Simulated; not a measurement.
**BN (Fmm2): single point in Python**

A script is to give a single point; the system is BN (Fmm2).

Computed with an electronic-structure code through its Python package. Level of theory: DFT LDA, plane waves, PAW.

### Step 1. Starting point

Symmetry: Fmm2, No. 42, orthorhombic system. Conventional cell: a = 2.503 Å, b = 6.991 Å, c = 4.332 Å, α = 90.00°, β = 90.00°, γ = 90.00°. Around B (site symmetry mm2) lie 3 N at 1.44 Å. N (site symmetry mm2) is surrounded by 3 B at 1.44 Å.

The script holds or builds the structure itself.

### Step 2. Script

File bn.py:

```python
"""Self-consistent field of BN at the given structure."""

from dataclasses import dataclass
from pathlib import Path
import warnings

import dft
import numpy as np


@dataclass(frozen=True)
class RunConfig:
    xc: str = "lda"
    occupations: str = "Fixed"


cfg = RunConfig()


def main() -> None:
    warnings.simplefilter("ignore", dft.DeckWarning)

    system = (
        dft.Lattice.of((0.0, 3.495316, 2.166091), (1.251632, 0.0, 2.166091), (1.251632, 3.495316, 0.0))
        .atom("B", (4.9e-05, 4.9e-05, 0.999951))
        .atom("N", (2 / 3, 2 / 3, 1 / 3))
    )

    # functional, basis and sampling
    model = (
        system.calculation()
        .kpoints(8, center="gamma")
        .functional(cfg.xc)
        .occupations(cfg.occupations)
        .density()
        .potential()
        .electron_localization_function()
        .output_files(volumetric_format="npy")
        .density_of_states(energy_step=0.1, projected=True)
    )
    history = []
    done = model.session().plan().execute(on_event=lambda event: history.append(event["data"]["dr2_ev"]) if event["event"] == "scf_iter" else None)
    rep = done.report
    print("density residual by iteration (eV):", " ".join(f"{value:.1e}" for value in history[:40]))

    energy = rep["free_energy_ev"]
    print("BN: {:.6f} eV = {:.6f} Ry = {:.6f} Ha".format(energy, energy / 13.605693, energy / 27.211386))
    print("Fermi level {:.4f} eV, {} k-points, {} symmetry operations".format(rep["fermi_energy_ev"], rep["n_kpoints"], rep["n_symmetry_ops"]))

    folder = Path(done.write_results("fields"))
    print("densities in e/A^3, potentials in eV, ELF without unit")
    for name in sorted(p.name for p in folder.glob("*.npy")):
        field = np.load(folder / name)
        print(f"{name:16s} {str(field.shape):16s} min {field.min():10.4f}  mean {field.mean():10.4f}  max {field.max():10.4f}")

    dos = done.density_of_states()
    energy = np.asarray(dos.energies_ev) - dos.fermi_ev
    projected = done.projected_density_of_states()
    # electrons in each projected shell, from the curves below the Fermi level
    step = energy[1] - energy[0]
    for index, site in enumerate(projected.sites):
        for shell in site.shells:
            curve = sum(np.sum(part.g_bin_mean_per_ev, axis=0) for part in shell.curves)
            print(f"site {index} {site.species:2s} {shell.label:3s} filled {curve[energy <= 0].sum() * step:7.3f}  at E_F {np.interp(0, energy, curve):7.3f} /eV")


if __name__ == "__main__":
    main()
```

### Step 3. Running it

Run with:

```bash
$ python bn.py
```

The program printed:

```text
density residual by iteration (eV): 1.4e-02 1.6e-03 2.0e-04 4.4e-06 7.4e-08 7.0e-09
BN: -526.334681 eV = -38.684886 Ry = -19.342443 Ha
Fermi level 4.0769 eV, 95 k-points, 4 symmetry operations
densities in e/A^3, potentials in eV, ELF without unit
elf.npy          (30, 18, 25)     min     0.0002  mean     0.3343  max     0.9300
rho.npy          (30, 18, 25)     min     0.0181  mean     0.4221  max     3.8547
v_es.npy         (30, 18, 25)     min   -72.9661  mean     1.2575  max    10.1183
v_tot.npy        (30, 18, 25)     min   -94.0735  mean    -8.8718  max     5.1477
site 0 B  2S  filled   0.622  at E_F   0.000 /eV
site 0 B  2P  filled   2.006  at E_F   0.000 /eV
site 1 N  2S  filled   1.138  at E_F   0.000 /eV
site 1 N  2P  filled   4.176  at E_F   0.002 /eV
```

It took 2.2 s on 1 thread of Arm Neoverse V2, shared host; peak memory 0.33 GiB.

Lines on the test bed's own set-up are left out of the output.

### Step 4. The run's own record

From the engine's report, whether the script printed it or not:

```csv
item,value
SCF cycles in all,6
k-points solved,95
plane waves,365
bands,8
valence electrons,8
free energy (eV),-526.33468
Fermi level (eV),4.077
"lowest empty less highest filled level on the mesh, by band count (eV)",3.625
```

### Step 5. Density of states

From dos.tsv among the run's results, states per cell in windows of 2 eV from the Fermi level (on a coarse mesh the curve is spiky, and it ends where the bands solved end):

```csv
from,to,states
-10,-8,0.65
-8,-6,0.91
-6,-4,1.91
-4,-2,1.46
-2,0,1.07
0,2,0.00
2,4,0.00
4,6,0.96
6,8,0.88
```

### Step 6. Real-space pictures

The maps below are laid out on this run's own conventional cell (a, b, c = 2.503, 6.991, 4.332 Å).

Density in a lattice plane of the grid's cell (edges 2.50 and 4.33 Å, at 0.000 of the third edge), which holds B and N.

Ten even steps from ' ' (0.16 e/Å³) to '@' (3.78 e/Å³):
```
............      ..........
::::....              ....::
==--::..              ..::--
**++--::..          ..::--++
@@%%++--..          ..--++%%
@@@@##++::..      ..::++##@@
@@@@%%**--::......::--**%%@@
@@%%##++==::......::==++##%%
++++====--::..  ..::--====++
::::::::::..      ..::::::::
    ......................  
        ....::::::....      
        ..::--==--::..      
      ..::--++**++--::..    
      ..--++%%@@%%++--..    
    ..::++##@@@@@@##++::..  
....::--**%%@@@@@@%%**--::..
....::==++##%%@@%%##++==::..
  ..::--====++++++====--::..
    ..::::::::::::::::::..  
```
Columns run along the first of these edges and rows up along the second, over one cell in 14 and 20 even steps from the bottom left corner. Atoms in the plane (fractional): B at (0.00, 0.00), B at (0.50, 0.50), N at (0.00, 0.67), N at (0.50, 0.17).

ELF in the same plane.

Ten even steps from ' ' (0.01) to '@' (0.92):
```
    ::--==++======++==--::..
****++==::::......::::==++**
@@@@%%**--..      ..--**%%@@
@@@@%%##++::      ::++##%%@@
****####**==::..::==**####**
..::++####**==::==**####++::
  ::**%%@@%%++--++##@@%%**::
--++%%@@@@%%==..==%%@@@@%%++
##%%@@@@@@**..  ::**@@@@@@%%
####%%%%**--      --**%%%%##
====++==--::..    ::--==++==
....::::==++******++==::::..
    ..--**%%@@@@@@%%**--..  
    ::++##%%@@@@@@%%##++::  
..::==**####******####**==::
::==**####++::..::++####**==
--++##@@%%**::  ::**%%@@%%++
..==%%@@@@%%++--++%%@@@@%%==
  ::**@@@@@@%%##%%@@@@@@**..
    --**%%%%######%%%%**--  
```
Columns run along the first of these edges and rows up along the second, over one cell in 14 and 20 even steps from the bottom left corner. Atoms in the plane (fractional): B at (0.00, 0.00), B at (0.50, 0.50), N at (0.00, 0.67), N at (0.50, 0.17).

Both are smooth fields of the valence electrons: close to the nuclei they are not physical.

Maxima of ELF outside the ion cores: 0.93 on the N–B line, 0.7 Å from N.

### Step 7. Results

| quantity | value |
| --- | --- |
| free energy | -526.3347 eV (-263.1673 eV/atom) |
| gap on the mesh | 3.63 eV |
| highest ELF outside the cores | 0.93, on the N–B line |

**Reading.** On the mesh the gap is 3.63 eV; the true edges may lie between its points. Semilocal functionals usually give gaps below the measured ones. Reading the output:
- An absolute Fermi energy rests on an arbitrary zero of the periodic potential and has no direct meaning.
- The crystal has a gap of about 3.63 eV on the mesh; bins of finite width blur the band edges.
- Grid values close to the nuclei reflect the PAW or pseudopotential construction, not the all-electron fields.
- The structure comes from a database of computed cells and needn't be a stable or known phase.
- The density of states is complete only as far up as bands were computed.
